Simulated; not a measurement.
# SiC: stress in a strained cell

SiC is deformed so: equal xy, yz and zx engineering shear strains of -3 %. What stress and forces result, by LAPW, PAW and all-electron datasets made for the crystal?

Computed with an electronic-structure code (DFT PBE, scalar-relativistic, unless a step's input says otherwise).

## Step 1: The system as given

Symmetry: P6_3mc, No. 186, hexagonal system. Conventional cell: a = 3.076 Å, b = 3.076 Å, c = 5.048 Å, α = 90.00°, β = 90.00°, γ = 120.00°. Si (site symmetry 3m) has 4 C at 1.87 to 1.94 Å as nearest neighbours. C (site symmetry 3m) has 4 Si at 1.87 to 1.94 Å as nearest neighbours.

Coordinates:

```cif
data_structure
_symmetry_space_group_name_H-M 'P 1'
_symmetry_Int_Tables_number 1
_cell_length_a 3.0760
_cell_length_b 3.0760
_cell_length_c 5.0480
_cell_angle_alpha 90.000
_cell_angle_beta 90.000
_cell_angle_gamma 120.000
_cell_volume 41.36
loop_
_atom_site_label
_atom_site_type_symbol
_atom_site_fract_x
_atom_site_fract_y
_atom_site_fract_z
_atom_site_occupancy
Si1 Si 0.33333 0.66667 0.00000 1
Si2 Si 0.66667 0.33333 0.50000 1
C1 C 0.33333 0.66667 0.38500 1
C2 C 0.66667 0.33333 0.88500 1
```

Atoms are numbered in the order of the input: Si1, Si2, C3, C4.

## Step 2: The deformed structure

Space group P6_3mc before, P1 after.

## Step 3: All-electron LAPW

File input.yaml:

```yaml
crystal:
  lattice:
    - [3.0759982064, -0.0461399731, -0.0461399731]
    - [-1.577957492, 2.6869625754, -0.0168884023]
    - [-0.07572, -0.07572, 5.048]
  atoms:
    - { symbol: Si, position: [0.3333333333, 0.6666666667, 0.0] }
    - { symbol: Si, position: [0.6666666667, 0.3333333333, 0.5] }
    - { symbol: C, position: [0.3333333333, 0.6666666667, 0.385] }
    - { symbol: C, position: [0.6666666667, 0.3333333333, 0.885] }
kpoints:
  mp_grid: { grid: [15, 15, 8] }
  band_path:
    path:
      - [0.0, 0.0, 0.0]
      - [0.0, 0.0, 0.5]
      - [-0.5, 0.5, 0.0]
      - [0.0, 0.0, 0.0]
      - [0.0, -0.5, 0.0]
      - [-0.5, 0.0, 0.5]
      - [0.0, 0.0, 0.0]
      - [-0.5, 0.0, 0.0]
      - [0.0, -0.5, 0.5]
    npoints: 5
scf:
  occupations: { method: fermi_dirac, width: 0.08 }
hamiltonian:
  xc: pbe
  pseudopotentials: { kind: all_electron, lapw: { basis_error: 0.001 } }
output:
  forces: true
  stress: true
  eigenvalues: true
```

On the command line:

```bash
dft run input.yaml --threads 1 --pin off --max-ram 4096MiB --backend cpu --events-out ev --progress --plain --runs-dir out
```

The log of the run:

```text
LAPW: plane waves up to 9.932 Å⁻¹, error target 1.0e-3 eV per atom; small_component_spin mean_spin; C in spheres of 0.850 Å, 6 of its electrons in bands, Dirac shells []; Si in spheres of 0.974 Å, 12 of its electrons in bands, Dirac shells []
Engine: dft
Pseudopotentials: kind: all_electron
Pseudopotential: Si, LAPW, valence charge 12, Koelling and Harmon's equation, gaussian nucleus
Pseudopotential: C, LAPW, valence charge 6, Koelling and Harmon's equation, gaussian nucleus
Functional definition: PBE
  parameter kappa = 0.804
  parameter beta = 0.06672455060314922
  exchange = pbe_x(kappa = kappa, mu = beta*pi^2/3)
  correlation = pbe_c(beta = beta)
Crystal: 4 atoms, lattice volume = 41.336 Å³
Basis set: ecut = 375.81863126547114 eV, 681 PW (Γ), exchange–correlation at level 2
Bands: 22, of which v1, the nominal top of the filled ones, is band 18 counted from 1 (17 counted from 0)
Symmetry: 1 space group operations
Space group: P1 (ITA 1), of the structure as read, at distance tolerance 3.5e-5 Å
k-points: 901 of 1800 (time reversal used)
Non-local potential: Si, projectors of the file, none
Non-local potential: C, projectors of the file, none
Initial density: superposition of atomic densities (chi_scale 0.1, normalization cell, long waves kept (reshape's long-wave potential 0.00 eV rms))
Initial wavefunctions: plane waves of lowest kinetic energy (no species holds an atomic orbital)
Functional: x = pbe(κ = 0.804, μ = 0.2195149727645171), c = pbe(β = 0.06672455060314922)
iter 1 solved again at ethr=2.82e-2 eV; its pass at ethr=1.00e-1 eV (dr2=1.01e1 eV) is discarded
SCF iter   1: F=—  HF=-17862.682816 eV  |F-HF|=—  |Δ(HF+E_count)|=         —  Δρ=1.44e-1  dr2=1.02e1  ethr=2.82e-2  ⟨swp⟩=2.0  Hψ=138678  notcnv=0
preconditioner: auto → Resta (q_TF=auto, 2.666 Å⁻¹)  ε∞=4.2  [insulator: Δε(μ)=4.336 eV  Ē_g=12.843 eV  σ=0.080 eV  W_gap=1.00  n_scr=18 (ndim 8)  ℏωp=23.1 eV  f_vac=0.000  D(μ)=0.00/eV (n_scr^D=0)  ε∞_Penn≈4.2]
iter 2 solved again at ethr=2.76e-3 eV; its pass at ethr=2.82e-2 eV (dr2=9.95e-1 eV) is discarded
SCF iter   2: F=—  HF=-17859.134355 eV  |F-HF|=—  |Δ(HF+E_count)|=    3.55e0  Δρ=4.78e-2  dr2=9.90e-1  ethr=2.76e-3  ⟨swp⟩=2.0  Hψ=101542  notcnv=0
SCF iter   3: F=—  HF=-17858.972159 eV  |F-HF|=—  |Δ(HF+E_count)|=         —  Δρ=2.28e-2  dr2=2.16e-1  ethr=2.75e-3  ⟨swp⟩=2.0  Hψ=53159  notcnv=0
the basis was enlarged: its passes take 540.2 KiB over the memory plan, 1 of 1 planned eigensolver slots
SCF iter   4: F=—  HF=-17858.951093 eV  |F-HF|=—  |Δ(HF+E_count)|=   2.11e-2  Δρ=2.92e-3  dr2=3.10e-3  ethr=6.01e-4  ⟨swp⟩=3.0  Hψ=56283  notcnv=0
SCF iter   5: F=—  HF=-17858.952478 eV  |F-HF|=—  |Δ(HF+E_count)|=   1.39e-3  Δρ=7.31e-4  dr2=1.86e-4  ethr=8.60e-6  ⟨swp⟩=3.0  Hψ=52333  notcnv=0
SCF iter   6: F=—  HF=-17858.952712 eV  |F-HF|=—  |Δ(HF+E_count)|=   2.34e-4  Δρ=2.06e-4  dr2=1.68e-5  ethr=5.15e-7  ⟨swp⟩=3.0  Hψ=56486  notcnv=0
SCF iter   7: F=—  HF=-17858.952715 eV  |F-HF|=—  |Δ(HF+E_count)|=   2.30e-6  Δρ=3.48e-5  dr2=3.86e-7  ethr=4.66e-8  ⟨swp⟩=3.0  Hψ=56764  notcnv=0
SCF iter   8: F=-17858.952715 eV  HF=-17858.952715 eV  |F-HF|=2.21e-9  |Δ(HF+E_count)|=   6.93e-7  Δρ=5.75e-6  dr2=9.79e-9  ethr=1.07e-9  ⟨swp⟩=3.0  Hψ=56580  notcnv=0
SCF 1 converged in 8 iterations: F = -17858.952715 eV  dr2 = 9.79e-9
NSCF: frozen V_eff on 41 k-points
SCF converged after 8 iterations
Free energy (F): -17858.952715 eV
Harris-Foulkes:  -17858.952715 eV  (|F-HF|=2.21e-9)
Internal energy: -17858.952715 eV  (E = F + TS)
E sigma→0 (E₀):  -17858.952715 eV
Entropy (-TS):   -0.000000 eV (-0.000 meV/atom)
Fermi energy:    12.261828 eV
--- Per-component energies (eV) ---
  E_band       = -2363.680252
  E_kinetic    = 17898.146256
  E_xc         = -1435.220780
  E_electrostatic = -34321.878192  (all electrons and nuclei)
  E_smearing   = -0.000000  (= −TS)
  E_closure    = 0.000000  (closes the sum)
  E_atoms      = -17828.979414  (free atoms, spherical and without spin; not in F)
  Σ components = -17858.952715   (vs F -17858.952715, Δ=0.00e0)
  Basis errors (estimates in eV, not in F): energy 5.4e-4 per atom: plane waves 5.0e-4 (3.1e-4 summed), levels above the bands 5.3e-35, relativity 2.2e-8, radial functions 3.8e-5, core shells 1.3e-12; eigenvalues (radial functions only) 2.5e-6; not estimated: angular momenta, meshes, grids; target (lapw.basis_error) 1.0e-3; muffin-tin radii C 0.850 Å, Si 0.974 Å
--- Forces (eV/Å), atoms counted from 1 ---
  atom   1  Si     0.51526457     0.22490877     0.78942964
  atom   2  Si    -0.09942972     0.18598122     0.75246014
  atom   3  C      0.16450267    -0.18583893    -0.74849721
  atom   4  C     -0.58033832    -0.22505210    -0.79339391
  max |Σ_I F_I| component: 1.34e-6 eV/Å
--- Stress (GPa, compression-positive) ---
        5.707494       7.312121       5.004818
        7.312121       5.712804       4.990393
        5.004818       4.990393       0.691602
  P = ⅓ Tr σ = 4.0373 GPa (40.373 kbar)
--- Band table (eV; the first three rows and the last of 901) ---
  k-point 0: bands = ["-252.7476", "-252.7459", "-122.3957", "-122.3923", "-78.4569", "-78.4505", "-78.4325", "-78.4310", "-78.4237", "-78.4209", "-4.6603", "-1.1519", "2.3779", "9.4085", "9.6129", "10.7096", "10.8146", "11.1585", "15.6224", "17.0290", "17.3788", "17.8689"]
  k-point 1: bands = ["-252.7476", "-252.7459", "-122.3957", "-122.3923", "-78.4568", "-78.4505", "-78.4325", "-78.4310", "-78.4237", "-78.4209", "-4.5840", "-1.4676", "2.8199", "9.4495", "9.6522", "10.5659", "10.6547", "10.8949", "15.6907", "17.3509", "17.4015", "17.8949"]
  k-point 2: bands = ["-252.7476", "-252.7459", "-122.3957", "-122.3923", "-78.4568", "-78.4505", "-78.4325", "-78.4310", "-78.4237", "-78.4209", "-4.3566", "-2.1326", "3.8595", "9.4854", "9.5830", "9.7709", "10.5028", "10.6898", "15.8943", "17.4854", "17.7165", "17.9790"]
  k-point 900: bands = ["-252.7476", "-252.7459", "-122.3956", "-122.3922", "-78.4569", "-78.4505", "-78.4336", "-78.4314", "-78.4242", "-78.4221", "-1.5463", "0.4155", "3.0978", "4.5996", "5.7605", "7.0941", "8.6512", "9.0763", "14.0002", "14.9835", "17.6097", "18.4403"]
```

Run time: 3.6 min. Hardware: 1 thread of Intel Xeon 6975P-C (Granite Rapids), shared host; peak memory 2.2 GiB.

Read from it: pressure 4.04 GPa; gap 2.18 eV, indirect from Γ to T; largest force 1.008 eV/Å.

## Step 4: PAW with frozen cores

File input.yaml:

```yaml
crystal:
  lattice:
    - [3.0759982064, -0.0461399731, -0.0461399731]
    - [-1.577957492, 2.6869625754, -0.0168884023]
    - [-0.07572, -0.07572, 5.048]
  atoms:
    - { symbol: Si, position: [0.3333333333, 0.6666666667, 0.0] }
    - { symbol: Si, position: [0.6666666667, 0.3333333333, 0.5] }
    - { symbol: C, position: [0.3333333333, 0.6666666667, 0.385] }
    - { symbol: C, position: [0.6666666667, 0.3333333333, 0.885] }
kpoints:
  mp_grid: { grid: [15, 15, 8] }
scf:
  occupations: { method: fermi_dirac, width: 0.08 }
hamiltonian:
  xc: pbe
  pseudopotentials: { kind: paw }
output:
  forces: true
  stress: true
  eigenvalues: true
  efg: { contact_densities: true }
```

On the command line:

```bash
dft run input.yaml --threads 1 --pin off --max-ram 4096MiB --backend cpu --events-out ev --progress --plain --runs-dir out
```

The log of the run:

```text
[... 1 set-up line as earlier in the session ...]
Pseudopotentials: kind: paw
Pseudopotential: Si, paw, valence charge 4, recommended cutoff 420 eV (normal)
Pseudopotential: C, paw, valence charge 4, recommended cutoff 420 eV (normal)
[... 5 set-up lines as earlier in the session ...]
Crystal: 4 atoms, lattice volume = 41.336 Å³
Basis set: ecut = 420 eV, 799 PW (Γ), exchange–correlation on 48×48×72 points (8 copies of the dense FFT grid, shifted against one another)
Bands: 12, of which v1, the nominal top of the filled ones, is band 8 counted from 1 (7 counted from 0)
[... 2 set-up lines as earlier in the session ...]
k-points: 901 of 1800 (time reversal used)
Non-local potential: Si, projectors of the file, l = 0: 2, l = 1: 2, l = 2: 2
Non-local potential: C, projectors of the file, l = 0: 2, l = 1: 2, l = 2: 1
PAW form: soft (Blöchl's): semilocal exchange-correlation on the pseudo side does not see the compensation charge
PAW one-centre angular grid: Si, 110 points (default); XC on 64 Gauss nodes
PAW one-centre angular grid: C, 110 points (default); XC on 64 Gauss nodes
Initial density: superposition of atomic densities (neutral atoms: chi_scale 0, normalization atom), corrected by the library's trained network
Initial wavefunctions: pseudopotential atomic-orbital guess
[... 1 set-up line as earlier in the session ...]
SCF iter   1: F=—  HF=-1774.197509 eV  |F-HF|=—  |Δ(HF+E_count)|=         —  Δρ=2.43e-3  dr2=2.55e-3  ethr=1.77e-3  ⟨swp⟩=5.1  Hψ=70664  notcnv=0
preconditioner: auto → none  [insulator: Δε(μ)=2.191 eV  Ē_g=11.889 eV  σ=0.080 eV  W_gap=1.00  n_scr=4 (ndim 8)  ℏωp=23.1 eV  f_vac=0.000  D(μ)=0.00/eV (n_scr^D=0)  ε∞_Penn≈4.8]
SCF iter   2: F=—  HF=-1774.197485 eV  |F-HF|=—  |Δ(HF+E_count)|=   2.45e-5  Δρ=9.02e-4  dr2=1.99e-4  ethr=1.59e-5  ⟨swp⟩=2.3  Hψ=25200  notcnv=0
SCF iter   3: F=—  HF=-1774.197519 eV  |F-HF|=—  |Δ(HF+E_count)|=   3.43e-5  Δρ=3.96e-4  dr2=2.74e-5  ethr=1.25e-6  ⟨swp⟩=2.0  Hψ=16512  notcnv=0
SCF iter   4: F=—  HF=-1774.197548 eV  |F-HF|=—  |Δ(HF+E_count)|=   2.91e-5  Δρ=8.10e-5  dr2=1.58e-6  ethr=1.71e-7  ⟨swp⟩=2.6  Hψ=18451  notcnv=0
SCF iter   5: F=—  HF=-1774.197550 eV  |F-HF|=—  |Δ(HF+E_count)|=   1.86e-6  Δρ=2.37e-5  dr2=4.40e-7  ethr=9.86e-9  ⟨swp⟩=2.1  Hψ=16895  notcnv=0
SCF iter   6: F=-1774.197550 eV  HF=-1774.197550 eV  |F-HF|=2.91e-9  |Δ(HF+E_count)|=   5.31e-8  Δρ=4.27e-6  dr2=4.42e-9  ethr=6.25e-10  ⟨swp⟩=3.1  Hψ=43948  notcnv=0
SCF 1 converged in 6 iterations: F = -1774.197550 eV  dr2 = 4.42e-9
SCF converged after 6 iterations
Free energy (F): -1774.197550 eV
Harris-Foulkes:  -1774.197550 eV  (|F-HF|=2.91e-9)
Internal energy: -1774.197550 eV  (E = F + TS)
E sigma→0 (E₀):  -1774.197550 eV
Entropy (-TS):   -0.000000 eV (-0.000 meV/atom)
Fermi energy:    10.982263 eV
--- Per-component energies (eV) ---
  E_band       = 57.646601
  E_kinetic    = 271.845809
  E_local      = -210.939219  (includes V_loc(G=0)·N_el)
  E_nonlocal   = 103.734315
  E_hartree    = 65.183131
  E_xc         = -211.150070
  E_vxc        = -218.926694  (∫ρ·V_xc dr)
  E_paw        = -1224.179980  (= ΣΔE_a)
  E_vpaw       = -18.433711  (= ΣTr[D̂ρ^β])
  E_aug_tail   = 0.000027  (compensation charges beyond the density's cutoff)
  E_ewald      = -568.691562
  E_smearing   = -0.000000  (= −TS)
  E_closure    = -0.000000  (closes the sum)
  Σ components = -1774.197550   (vs F -1774.197550, Δ=0.00e0)
--- Forces (eV/Å), atoms counted from 1 ---
  atom   1  Si     0.51657747     0.22536431     0.78986851
  atom   2  Si    -0.09987004     0.18638137     0.75291784
  atom   3  C      0.16534207    -0.18624030    -0.74895799
  atom   4  C     -0.58204355    -0.22550156    -0.79388080
  max |Σ_I F_I| component: 5.24e-5 eV/Å
--- Stress (GPa, compression-positive) ---
        5.706106       7.325955       5.006809
        7.325955       5.710644       4.992302
        5.006809       4.992302       0.651606
  P = ⅓ Tr σ = 4.0228 GPa (40.228 kbar)
--- PAW observables at the nuclei: V_zz in 10²¹ V/m², potentials from the cell's mean, atoms counted from 1 ---
  atom   1  Si V_zz =    -1.828518   η = 0.9486   by run symmetry: allowed
            electrostatic potential = -1362.157387 V   contact ρ = 12807.110666 e/Å³
  atom   2  Si V_zz =    +1.788799   η = 0.4382   by run symmetry: allowed
            electrostatic potential = -1362.147622 V   contact ρ = 12807.092726 e/Å³
  atom   3  C  V_zz =    -0.483571   η = 0.3992   by run symmetry: allowed
            electrostatic potential = -418.710274 V   contact ρ = 866.912178 e/Å³
  atom   4  C  V_zz =    -0.594270   η = 0.2611   by run symmetry: allowed
            electrostatic potential = -418.714470 V   contact ρ = 866.921638 e/Å³
--- Band table (eV; the first three rows and the last of 901) ---
  k-point 0: bands = ["-5.9402", "-2.4312", "1.0980", "8.1288", "8.3341", "9.4283", "9.5340", "9.8780", "14.3415", "15.7416", "16.1049", "16.5940"]
  k-point 1: bands = ["-5.8640", "-2.7470", "1.5400", "8.1697", "8.3734", "9.2848", "9.3736", "9.6148", "14.4098", "16.0645", "16.1270", "16.6193"]
  k-point 2: bands = ["-5.6366", "-3.4121", "2.5797", "8.2048", "8.3029", "8.4919", "9.2219", "9.4098", "14.6137", "16.2111", "16.4361", "16.7011"]
  k-point 900: bands = ["-2.8260", "-0.8640", "1.8192", "3.3209", "4.4808", "5.8149", "7.3717", "7.7967", "12.7217", "13.7031", "16.3301", "17.1624"]
```

It took 20 s on 1 thread of Intel Xeon 6975P-C (Granite Rapids), shared host; peak memory 0.84 GiB.

Result: pressure 4.02 GPa; gap on the k mesh 2.21 eV; largest force 1.010 eV/Å; Vzz Si1 -1.83 (η = 0.95), Si2 1.79 (η = 0.44), C3 -0.48 (η = 0.40), C4 -0.59 (η = 0.26) (10²¹ V/m²).

[end of part 1 of 2]
